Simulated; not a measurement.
**TaVBr3: what a guessed cell relaxes into**

Aim: relax a trial structure of TaVBr3 and see where it ends.

Method: DFT PBE, scalar-relativistic, plane waves, PAW.

1 further run of the same task is left out (it didn't finish).

**1. The system as given**

The structure is cubic, space group Pm-3m (No. 221). The conventional cell has a = 4.851 Å, b = 4.851 Å, c = 4.851 Å, α = 90.00°, β = 90.00°, γ = 90.00°. Around Ta (site symmetry m-3m) lie 6 Br at 2.43 Å. V (site symmetry m-3m) has 12 Br at 3.43 Å as nearest neighbours. Br (site symmetry 4/mmm) is surrounded by 2 Ta at 2.43 Å and 4 V at 3.43 Å.

Structure file:

```xyz
5
Lattice="4.8506 0.0000 0.0000 0.0000 4.8506 0.0000 0.0000 0.0000 4.8506" Properties=species:S:1:pos:R:3 pbc="T T T"
Ta    0.0000    0.0000    0.0000
V     2.4253    2.4253    2.4253
Br    0.0000    0.0000    2.4253
Br    2.4253    0.0000    0.0000
Br    0.0000    2.4253    0.0000
```

A structure generator made this guess: species swapped into a database cell of TlCuF3 (Pm-3m, No. 221), with V on the Tl sites, Ta on the Cu sites and Br on the F sites. Lengths come from tabulated atomic sizes and are only a guess.

**2. The guess as it stands, on a coarse mesh**

File input.yaml:

```yaml
crystal:
  lattice:
    - [4.85057546, 0.0, 0.0]
    - [0.0, 4.85057546, 0.0]
    - [0.0, 0.0, 4.85057546]
  atoms:
    - { symbol: Ta, position: [0.0, 0.0, 0.0] }
    - { symbol: V, position: [0.5, 0.5, 0.5], spin: 2.0 }
    - { symbol: Br, position: [0.0, 0.0, 0.5] }
    - { symbol: Br, position: [0.5, 0.0, 0.0] }
    - { symbol: Br, position: [0.0, 0.5, 0.0] }
basis:
  ecutwfc: 420
kpoints:
  mp_grid: { grid: [4, 4, 4] }
hamiltonian:
  xc: pbe
scf:
  occupations: { method: gaussian, width: 0.1 }
  lower_state_search: "off"
output:
  forces: true
  stress: true
  eigenvalues: true
  populations: true
magnetization:
  spin_polarized: true
```

Run with:

```sh
$ dft run input.yaml --threads 1 --pin off --max-ram 2048MiB --backend cpu --events-out ev --progress --plain --runs-dir out
```

The log of the run (excerpt; [...] marks lines left out):

```text
[...]
SCF converged after 26 iterations
Magnetization: 3.7085 μB (25.3542 up, 21.6458 down)
Absolute magnetization: 4.6822 μB (∫|ρ↑−ρ↓|, with the PAW one-centre terms)
Spin contamination: 0.5102 ħ² per cell (⟨S²⟩ above its minimum at these occupations)
Per-site moments (μB) at R_I (Å): [(-0.24882340556522303, 1.0004311886250001), (3.6439008052401274, 1.414823355174511), (-0.010008310288810189, 1.0004311886250001), (-0.01000831028880997, 1.0004311886250001), (-0.010008310288810046, 1.0004311886250001)]
Free energy (F): -21190.418388 eV
[...]
E sigma→0 (E₀):  -21190.401103 eV
Entropy (-TS):   -0.034571 eV (-6.914 meV/atom)
Fermi energy:    10.343733 eV
[...]
--- Forces (eV/Å), atoms counted from 1 ---
  atom   1  Ta     0.00000000     0.00000000    -0.00000000
  atom   2  V      0.00000000     0.00000000    -0.00000000
  atom   3  Br     0.00000000     0.00000000     0.00000000
  atom   4  Br    -0.00000000    -0.00000000     0.00000000
  atom   5  Br     0.00000000     0.00000000     0.00000000
[...]
--- Stress (GPa, compression-positive) ---
       14.317680      -0.000000       0.000000
       -0.000000      14.317680       0.000000
        0.000000       0.000000      14.317680
  P = ⅓ Tr σ = 14.3177 GPa (143.177 kbar)
--- Band table (eV; the first three rows and the last of 20) ---
[...]
--- Löwdin populations: 5 sites ---
  site symbol       q [e]    m [muB]
     0     Ta     13.0695    -0.4549
     1      V     12.6021     4.1546
     2     Br      6.9795    -0.0237
     3     Br      6.9795    -0.0237
     4     Br      6.9795    -0.0237
  spilling = 0.008297 (of n_electrons = 47.000000)
```

It took 13 s on 1 thread of Arm Neoverse V1, shared host; peak memory 0.39 GiB.

Per atom:

```tsv
atom	moment in the atom's sphere (μB)	Löwdin electrons
Ta1	-0.25	13.07
V2	3.64	12.60
Br3	-0.01	6.98
Br4	-0.01	6.98
Br5	-0.01	6.98
```

The Löwdin counts miss 0.39 of the 47 electrons, which the atomic orbitals do not span, so they are no charges.

The probe gives pressure 14.3 GPa, largest force 0.00 eV/Å, gap on this mesh none (metal). A cheap, loose relaxation comes first.

**3. A loose first relaxation**

input.yaml: that of step 2 with these lines changed.

```diff
@@ -27 +27,6 @@
   spin_polarized: true
+relax:
+  adjacent_minimum: "off"
+  f_tol: 0.04
+  max_steps: 70
+  cell: { stress_tol: 0.4 }
```

Run with:

```sh
$ dft run input.yaml --threads 1 --pin off --max-ram 2048MiB --backend cpu --events-out ev --progress --plain --runs-dir out
```

The log of the run:

```text
Warning: RAYON_NUM_THREADS=1 ignored (pool sized by the plan → 1); use --threads N
Engine: dft, aarch64-unknown-linux-gnu
Pseudopotentials: kind: paw
Pseudopotential: Ta, paw, valence charge 13, recommended cutoff 420 eV (normal), Ta.paw
Pseudopotential: V, paw, valence charge 13, recommended cutoff 420 eV (normal), V.paw
Pseudopotential: Br, paw, valence charge 7, recommended cutoff 420 eV (normal), Br.paw
Functional definition: PBE
  parameter kappa = 0.804
  parameter beta = 0.06672455060314922
  exchange = pbe_x(kappa = kappa, mu = beta*pi^2/3)
  correlation = pbe_c(beta = beta)
Crystal: 5 atoms, lattice volume = 114.125 Å³
Basis set: ecut = 420 eV, 2205 PW (Γ), exchange–correlation on 72×72×72 points (8 copies of the dense FFT grid, shifted against one another)
Bands: 30, of which v1, the nominal top of the filled ones, is band 24 counted from 1 (23 counted from 0)
Symmetry: 48 space group operations
Space group: Pm-3m (ITA 221), of the structure as read, at distance tolerance 4.9e-5 Å
Magnetic group: BNS 221.92 (UNI 1594), of the structure as read, at distance tolerance 4.9e-5 Å
k-points: 10 of 64
Non-local potential: Ta, projectors of the file, l = 0: 3, l = 1: 2, l = 2: 2, l = 3: 1
Non-local potential: V, projectors of the file, l = 0: 3, l = 1: 2, l = 2: 3, l = 3: 1
Non-local potential: Br, projectors of the file, l = 0: 2, l = 1: 2, l = 2: 2
PAW form: soft (Blöchl's): semilocal exchange-correlation on the pseudo side does not see the compensation charge
PAW one-centre angular grid: Ta, 590 points (default); XC on 64 Gauss nodes
PAW one-centre angular grid: V, 590 points (default); XC on 64 Gauss nodes
PAW one-centre angular grid: Br, 110 points (default); XC on 64 Gauss nodes
Initial density: superposition of atomic densities (chi_scale 0.1, normalization cell, long waves kept (reshape's long-wave potential 0.00 eV rms))
Starting moments: Σ|m| = 2 μB on 1 of 5 sites
Initial wavefunctions: pseudopotential atomic-orbital guess
Functional: x = pbe(κ = 0.804, μ = 0.2195149727645171), c = pbe(β = 0.06672455060314922)
SCF iter   1: F=—  HF=-21200.988118 eV  |F-HF|=—  |Δ(HF+E_count)|=         —  Δρ=1.51e-1 (↑1.51e-1 ↓1.22e-1)  dr2=1.40e2  dr2_m=2.97e-1  M=2.942 μB ∫|m|=2.944 μB  β_m=1.00  ethr=3.10e-3  ⟨swp⟩=6.2  Hψ=2741  notcnv=0
preconditioner: auto → Kerker (q_TF=auto, 2.353 Å⁻¹)  [metal: Δε(μ)=0.090 eV  Ē_g=6.728 eV  σ=0.100 eV  W_gap=0.42  n_scr=26 (ndim 8)  ℏωp=19.4 eV  f_vac=0.000  D(μ)=7.47/eV (n_scr^D=80)]
spin=Collinear: Kerker preconditioning applied to the charge; magnetization (m = ρ↑ − ρ↓) channel mixes plain (no charge-response kernel on spin).
SCF iter   2: F=—  HF=-21199.108431 eV  |F-HF|=—  |Δ(HF+E_count)|=    1.88e0  Δρ=1.72e-1 (↑1.72e-1 ↓7.94e-2)  dr2=1.44e2  dr2_m=3.34e0  M=0.149 μB ∫|m|=0.161 μB  β_m=0.30  ethr=3.10e-3  ⟨swp⟩=4.8  Hψ=1599  notcnv=0  defer=16
SCF iter   3: F=—  HF=-21189.873551 eV  |F-HF|=—  |Δ(HF+E_count)|=    9.23e0  Δρ=6.09e-2 (↑6.09e-2 ↓4.67e-2)  dr2=2.05e0  dr2_m=2.84e0  M=3.931 μB ∫|m|=3.974 μB  β_m=1.00  ethr=3.10e-3  ⟨swp⟩=3.4  Hψ=1456  notcnv=0  defer=18
SCF iter   4: F=—  HF=-21190.229526 eV  |F-HF|=—  |Δ(HF+E_count)|=   3.56e-1  Δρ=4.35e-2 (↑4.35e-2 ↓6.91e-3)  dr2=5.86e0  dr2_m=4.56e-1  M=4.738 μB ∫|m|=4.994 μB  β_m=1.00  ethr=3.10e-3  ⟨swp⟩=3.0  Hψ=1048  notcnv=0  defer=11
SCF iter   5: F=—  HF=-21190.651107 eV  |F-HF|=—  |Δ(HF+E_count)|=   4.22e-1  Δρ=8.95e-2 (↑8.95e-2 ↓1.26e-2)  dr2=1.23e1  dr2_m=2.54e0  M=3.299 μB ∫|m|=3.309 μB  β_m=0.30  ethr=3.10e-3  ⟨swp⟩=3.6  Hψ=1345  notcnv=0  defer=26
SCF iter   6: F=—  HF=-21190.341471 eV  |F-HF|=—  |Δ(HF+E_count)|=   3.10e-1  Δρ=3.87e-2 (↑3.87e-2 ↓5.51e-3)  dr2=3.15e0  dr2_m=3.87e-1  M=3.567 μB ∫|m|=3.794 μB  β_m=1.00  ethr=3.10e-3  ⟨swp⟩=2.5  Hψ=852  notcnv=0  defer=24
SCF iter   7: F=—  HF=-21190.341514 eV  |F-HF|=—  |Δ(HF+E_count)|=   4.29e-5  Δρ=3.11e-2 (↑3.11e-2 ↓1.53e-2)  dr2=5.97e-1  dr2_m=5.56e-1  M=4.310 μB ∫|m|=4.593 μB  β_m=1.00  ethr=3.10e-3  ⟨swp⟩=2.4  Hψ=780  notcnv=0  defer=17
SCF iter   8: F=—  HF=-21190.427920 eV  |F-HF|=—  |Δ(HF+E_count)|=   8.64e-2  Δρ=3.01e-2 (↑3.01e-2 ↓7.77e-3)  dr2=2.92e0  dr2_m=1.46e-1  M=4.627 μB ∫|m|=4.929 μB  β_m=1.00  ethr=1.27e-3  ⟨swp⟩=1.7  Hψ=744  notcnv=0  defer=13
SCF iter   9: F=—  HF=-21190.336719 eV  |F-HF|=—  |Δ(HF+E_count)|=   9.12e-2  Δρ=1.19e-2 (↑2.53e-3 ↓1.19e-2)  dr2=3.70e-1  dr2_m=3.31e-2  M=4.262 μB ∫|m|=4.627 μB  β_m=0.30  ethr=1.27e-3  ⟨swp⟩=2.2  Hψ=706  notcnv=0  defer=14
SCF iter  10: F=—  HF=-21190.391923 eV  |F-HF|=—  |Δ(HF+E_count)|=   5.52e-2  Δρ=2.55e-2 (↑2.55e-2 ↓9.83e-3)  dr2=7.27e-1  dr2_m=3.10e-1  M=3.700 μB ∫|m|=4.214 μB  β_m=0.30  ethr=7.88e-4  ⟨swp⟩=2.0  Hψ=759  notcnv=0  defer=17
SCF iter  11: F=—  HF=-21190.408861 eV  |F-HF|=—  |Δ(HF+E_count)|=   1.69e-2  Δρ=1.74e-2 (↑1.74e-2 ↓5.26e-3)  dr2=4.54e-1  dr2_m=1.21e-1  M=3.730 μB ∫|m|=4.279 μB  β_m=0.30  ethr=7.88e-4  ⟨swp⟩=1.6  Hψ=618  notcnv=0  defer=16
SCF iter  12: F=—  HF=-21190.411691 eV  |F-HF|=—  |Δ(HF+E_count)|=   2.83e-3  Δρ=8.42e-3 (↑8.42e-3 ↓2.23e-3)  dr2=2.50e-1  dr2_m=1.14e-2  M=4.143 μB ∫|m|=4.627 μB  β_m=1.00  ethr=7.88e-4  ⟨swp⟩=2.1  Hψ=677  notcnv=0  defer=16
SCF iter  13: F=—  HF=-21190.410661 eV  |F-HF|=—  |Δ(HF+E_count)|=   1.03e-3  Δρ=3.90e-3 (↑3.90e-3 ↓3.58e-3)  dr2=1.31e-1  dr2_m=3.06e-4  M=4.063 μB ∫|m|=4.621 μB  β_m=1.00  ethr=5.33e-4  ⟨swp⟩=1.4  Hψ=703  notcnv=0  defer=15
SCF iter  14: F=—  HF=-21190.417714 eV  |F-HF|=—  |Δ(HF+E_count)|=   7.05e-3  Δρ=5.46e-3 (↑5.46e-3 ↓2.85e-3)  dr2=1.61e-1  dr2_m=1.82e-3  M=4.044 μB ∫|m|=4.659 μB  β_m=1.00  ethr=2.78e-4  ⟨swp⟩=1.0  Hψ=606  notcnv=0  defer=15
SCF iter  15: F=—  HF=-21190.423278 eV  |F-HF|=—  |Δ(HF+E_count)|=   5.56e-3  Δρ=8.06e-3 (↑8.06e-3 ↓3.42e-3)  dr2=3.00e-1  dr2_m=6.14e-3  M=4.076 μB ∫|m|=4.718 μB  β_m=1.00  ethr=2.78e-4  ⟨swp⟩=1.0  Hψ=583  notcnv=0  defer=15
SCF iter  16: F=—  HF=-21190.413336 eV  |F-HF|=—  |Δ(HF+E_count)|=   9.94e-3  Δρ=3.81e-3 (↑2.20e-3 ↓3.81e-3)  dr2=9.59e-3  dr2_m=9.04e-3  M=3.886 μB ∫|m|=4.610 μB  β_m=0.30  ethr=2.78e-4  ⟨swp⟩=1.6  Hψ=625  notcnv=0  defer=15
Mixer restart at iter 16: flushing history
spin-set hold released at iteration 16 (site moments' squared step at or under half its running peak, from the soft ceiling on): the magnetisation degrees of freedom join the quasi-Newton model from the next iteration; the mixer history was flushed
SCF iter  17: F=—  HF=-21190.416589 eV  |F-HF|=—  |Δ(HF+E_count)|=   3.25e-3  Δρ=7.63e-3 (↑7.63e-3 ↓3.09e-3)  dr2=5.86e-2  dr2_m=2.84e-2  M=3.753 μB ∫|m|=4.517 μB  β_m=0.30  ethr=2.04e-5  ⟨swp⟩=1.6  Hψ=644  notcnv=0  defer=13
SCF iter  18: F=—  HF=-21190.419912 eV  |F-HF|=—  |Δ(HF+E_count)|=   3.32e-3  Δρ=5.00e-3 (↑5.00e-3 ↓2.16e-3)  dr2=1.12e-1  dr2_m=2.21e-3  M=3.950 μB ∫|m|=4.687 μB  β_m=0.09  ethr=2.04e-5  ⟨swp⟩=2.0  Hψ=1048  notcnv=0  defer=13
SCF iter  19: F=—  HF=-21190.417053 eV  |F-HF|=—  |Δ(HF+E_count)|=   2.86e-3  Δρ=1.26e-3 (↑1.26e-3 ↓1.25e-3)  dr2=8.37e-5  dr2_m=1.60e-3  M=3.811 μB ∫|m|=4.602 μB  β_m=0.62  ethr=2.04e-5  ⟨swp⟩=1.5  Hψ=691  notcnv=0  defer=13
SCF iter  20: F=—  HF=-21190.418010 eV  |F-HF|=—  |Δ(HF+E_count)|=   9.57e-4  Δρ=6.30e-4 (↑6.30e-4 ↓4.55e-4)  dr2=7.64e-4  dr2_m=2.24e-4  M=3.767 μB ∫|m|=4.617 μB  β_m=0.81  ethr=1.78e-7  ⟨swp⟩=2.1  Hψ=1080  notcnv=0  defer=13
SCF iter  21: F=—  HF=-21190.418506 eV  |F-HF|=—  |Δ(HF+E_count)|=   4.96e-4  Δρ=1.04e-3 (↑1.04e-3 ↓5.43e-5)  dr2=2.24e-3  dr2_m=2.80e-4  M=3.753 μB ∫|m|=4.671 μB  β_m=0.78  ethr=1.78e-7  ⟨swp⟩=2.2  Hψ=1071  notcnv=0  defer=13  recentre
SCF iter  22: F=—  HF=-21190.418482 eV  |F-HF|=—  |Δ(HF+E_count)|=   2.42e-5  Δρ=2.58e-4 (↑2.58e-4 ↓1.45e-4)  dr2=8.47e-5  dr2_m=3.22e-5  M=3.727 μB ∫|m|=4.661 μB  β_m=0.73  ethr=1.78e-7  ⟨swp⟩=2.0  Hψ=995  notcnv=0  defer=13
SCF iter  23: F=—  HF=-21190.418388 eV  |F-HF|=—  |Δ(HF+E_count)|=   9.37e-5  Δρ=3.43e-5 (↑3.43e-5 ↓1.33e-5)  dr2=1.89e-6  dr2_m=2.21e-7  M=3.709 μB ∫|m|=4.681 μB  β_m=0.86  ethr=1.78e-7  ⟨swp⟩=2.0  Hψ=1029  notcnv=0  defer=13
SCF iter  24: F=—  HF=-21190.418388 eV  |F-HF|=—  |Δ(HF+E_count)|=   4.80e-9  Δρ=1.20e-5 (↑1.20e-5 ↓6.86e-6)  dr2=2.48e-7  dr2_m=8.42e-8  M=3.710 μB ∫|m|=4.682 μB  β_m=0.92  ethr=4.02e-9  ⟨swp⟩=2.1  Hψ=751  notcnv=0  defer=13
SCF iter  25: F=—  HF=-21190.418388 eV  |F-HF|=—  |Δ(HF+E_count)|=   2.11e-7  Δρ=1.20e-5 (↑1.20e-5 ↓2.21e-6)  dr2=4.01e-7  dr2_m=3.66e-8  M=3.709 μB ∫|m|=4.683 μB  β_m=0.86  ethr=5.27e-10  ⟨swp⟩=2.0  Hψ=1051  notcnv=0  defer=13
SCF iter  26: F=-21190.418388 eV  HF=-21190.418388 eV  |F-HF|=5.28e-9  |Δ(HF+E_count)|=   1.31e-8  Δρ=1.31e-6 (↑1.31e-6 ↓8.81e-7)  dr2=6.24e-9  dr2_m=8.12e-10  M=3.708 μB ∫|m|=4.683 μB  ethr=2.13e-10  ⟨swp⟩=6.9  Hψ=2280  notcnv=0
SCF 1 converged in 26 iterations: F = -21190.418388 eV  dr2 = 6.24e-9
relax step   1: F+E_penalty+E_count = -21190.41838843 eV  Δ(F+E_penalty+E_count) = +0.000e0 eV  max|allowed force component| = 6.784e-30 eV/Å  Δτ_max = 0.0000 Å  P = +14.318 GPa  Ω = 114.125 Å³  (26 SCF iters, dr2 threshold 1.00e-7 eV, accepted)
[... 22 lines left out ...]
relax step   2: F+E_penalty+E_count = -21191.24634219 eV  Δ(F+E_penalty+E_count) = -8.280e-1 eV  max|allowed force component| = 2.234e-29 eV/Å  Δτ_max = 0.0000 Å  P = +2.403 GPa  Ω = 131.642 Å³  energy of the carried Pulay correction = -3.508e-3 eV  (12 SCF iters, dr2 threshold 5.00e-7 eV, accepted)
[... 15 lines left out ...]
relax step   3: F+E_penalty+E_count = -21191.28501083 eV  Δ(F+E_penalty+E_count) = -3.867e-2 eV  max|allowed force component| = 6.561e-30 eV/Å  Δτ_max = 0.0000 Å  P = +0.657 GPa  Ω = 135.843 Å³  energy of the carried Pulay correction = -4.276e-3 eV  (9 SCF iters, dr2 threshold 5.00e-7 eV, accepted)
[... 14 lines left out ...]
relax step   4: F+E_penalty+E_count = -21191.28831931 eV  Δ(F+E_penalty+E_count) = -3.308e-3 eV  max|allowed force component| = 1.409e-29 eV/Å  Δτ_max = 0.0000 Å  P = +0.051 GPa  Ω = 137.493 Å³  energy of the carried Pulay correction = -4.571e-3 eV  (8 SCF iters, dr2 threshold 5.00e-7 eV, accepted)
[... 14 lines left out ...]
relax step   5: F+E_penalty+E_count = -21191.29450163 eV  Δ(F+E_penalty+E_count) = -6.182e-3 eV  max|allowed force component| = 1.749e-29 eV/Å  Δτ_max = 0.0000 Å  P = +0.096 GPa  Ω = 137.493 Å³  stress off target by 9.63e-2 GPa  SCF on the basis re-selected at this cell (its energy is not comparable with the rows above)  (9 SCF iters)
basis re-selected at this cell: Δ(F+E_penalty+E_count) = -6.182e-3 eV, ΔP = +0.046 GPa vs the last step (what re-selecting the basis moved, of the pressure what is left beyond the Pulay correction that the steps carried, after the strain that the cell walked since its last selection, with what the two solves' SCF thresholds leave and, on support functions, any second-order correction that the steps lacked; it is no measure of the basis error at this ecutwfc). This SCF's stress stands 9.63e-2 GPa from its target on what of the cell is left free (relax.cell.stress_tol is 4.00e-1 GPa) and its largest allowed force component is 1.75e-29 eV/Å (relax.f_tol is 4.00e-2 eV/Å): within both
SCF converged after 9 iterations
Magnetization: 3.6350 μB (25.3175 up, 21.6825 down)
Absolute magnetization: 4.9201 μB (∫|ρ↑−ρ↓|, with the PAW one-centre terms)
Spin contamination: 0.6488 ħ² per cell (⟨S²⟩ above its minimum at these occupations)
Per-site moments (μB) at R_I (Å): [(-0.378446604372284, 1.0645216026689501), (3.781872690965201, 1.5054608879335725), (-0.005758899051031558, 1.0645216026689501), (-0.005758899051031527, 1.0645216026689501), (-0.005758899051031599, 1.0645216026689501)]
Free energy (F): -21191.294502 eV
Harris-Foulkes:  -21191.294502 eV  (|F-HF|=3.64e-11)
Internal energy: -21191.251936 eV  (E = F + TS)
E sigma→0 (E₀):  -21191.273219 eV
Entropy (-TS):   -0.042566 eV (-8.513 meV/atom)
Fermi energy:    7.935530 eV
--- Per-component energies (eV) ---
  E_band       = -529.942179
  E_kinetic    = 1102.177851
  E_local      = -3282.308607  (includes V_loc(G=0)·N_el)
  E_nonlocal   = 192.191323
  E_hartree    = 1244.200614
  E_xc         = -1136.579365
  E_vxc        = -672.545089  (∫ρ·V_xc dr)
  E_paw        = -16257.592263  (= ΣΔE_a)
  E_vpaw       = -357.859116  (= ΣTr[D̂ρ^β])
  E_aug_tail   = 0.000498  (compensation charges beyond the density's cutoff)
  E_ewald      = -3053.341987
  E_smearing   = -0.042566  (= −TS)
  E_closure    = 0.000000  (closes the sum)
  Σ components = -21191.294502   (vs F -21191.294502, Δ=0.00e0)
--- Forces (eV/Å), atoms counted from 1 ---
  atom   1  Ta    -0.00000000     0.00000000     0.00000000
  atom   2  V      0.00000000     0.00000000     0.00000000
  atom   3  Br     0.00000000    -0.00000000     0.00000000
  atom   4  Br    -0.00000000     0.00000000     0.00000000
  atom   5  Br    -0.00000000     0.00000000     0.00000000
  max |Σ_I F_I| component: 1.77e-29 eV/Å
--- Stress (GPa, compression-positive) ---
        0.096286      -0.000000       0.000000
       -0.000000       0.096286       0.000000
        0.000000       0.000000       0.096286
  P = ⅓ Tr σ = 0.0963 GPa (0.963 kbar)
--- Band table (eV; the first three rows and the last of 20) ---
  k-point 0 ↑: bands = ["-61.1529", "-56.6122", "-30.5611", "-30.5611", "-30.5611", "-27.6876", "-27.6876", "-27.6876", "-9.6745", "-8.9146", "-8.9146", "1.5911", "1.5911", "1.5911", "3.6964", "3.6964", "3.6964", "3.9833", "3.9833", "3.9833", "6.5040", "6.7146", "6.7146", "6.7146", "7.3165", "7.3165", "7.9071", "7.9071", "7.9071", "8.4714"]
[... 3 lines left out ...]
--- Relaxed structure (4 steps of the walk, 4 accepted, 1 SCFs on fresh bases) ---
  F+E_penalty+E_count = -21191.29450163 eV   max|allowed force component| = 1.749e-29 eV/Å   (the final SCF, on the basis selected at the relaxed cell)
  cell:  # Å, volume = 137.4933 Å³
    - [5.161316861425212, 4.301243542464827e-33, -1.4123486258839729e-33]
    - [3.0172902462066694e-33, 5.161316861425212, -2.5679065925163143e-34]
    - [-1.925929944387236e-33, -2.5679065925163143e-34, 5.161316861425212]
  atoms:
    - { symbol: Ta, position: [3.805080198376783e-36, -1.654382694959183e-36, 2.067978368702261e-36] }
    - { symbol: V, position: [0.5, 0.5, 0.5] }
    - { symbol: Br, position: [-1.1291161893148146e-35, -3.101967553050912e-36, 0.5] }
    - { symbol: Br, position: [0.5, 3.515563226790412e-36, 8.271913474778783e-37] }
    - { symbol: Br, position: [-9.636779198201669e-36, 0.5, -5.79455389147988e-48] }
--- Löwdin populations: 5 sites ---
  site symbol       q [e]    m [muB]
     0     Ta     12.7925    -0.6184
     1      V     12.5706     4.2511
     2     Br      7.1129    -0.0164
     3     Br      7.1129    -0.0164
     4     Br      7.1129    -0.0164
  spilling = 0.006345 (of n_electrons = 47.000000)
```

Run time: 38 s. Hardware: 1 thread of Arm Neoverse V1, shared host; peak memory 0.44 GiB.

Relaxation path:

| step | energy from step 1 (eV/cell) | largest force component (eV/Å) | pressure (GPa) | volume (Å³) |
| --- | --- | --- | --- | --- |
| 1 | 0.0000 | 0.0000 | 14.32 | 114.12 |
| 2 | -0.8280 | 0.0000 | 2.40 | 131.64 |
| 3 | -0.8666 | 0.0000 | 0.66 | 135.84 |
| 4 | -0.8699 | 0.0000 | 0.05 | 137.49 |
| 5 | -0.8761 | 0.0000 | 0.10 | 137.49 |

Step 1 is the start. Step 5 repeats the geometry before it on a plane-wave basis chosen anew for that cell, so its energy need not be comparable with the rows above.

|  | before | after | change |
| --- | --- | --- | --- |
| a (Å) | 4.851 | 5.161 | +6.4 % |
| b (Å) | 4.851 | 5.161 | +6.4 % |
| c (Å) | 4.851 | 5.161 | +6.4 % |
| volume (Å³/atom) | 22.82 | 27.50 | +20.5 % |
| shortest distance (Å) | 2.425 | 2.581 | +6.4 % |
| space group (0.01 Å) | Pm-3m | Pm-3m | same |

The run keeps the 48 symmetry operations of the start, so it could not have lowered the symmetry.

By site:

```tsv
atom	moment in the atom's sphere (μB)	Löwdin electrons
Ta1	-0.38	12.79
V2	3.78	12.57
Br3	-0.01	7.11
Br4	-0.01	7.11
Br5	-0.01	7.11
```

The Löwdin counts miss 0.30 of the 47 electrons, which the atomic orbitals do not span, so they are no charges.

(Continued in part 2 of 2.)
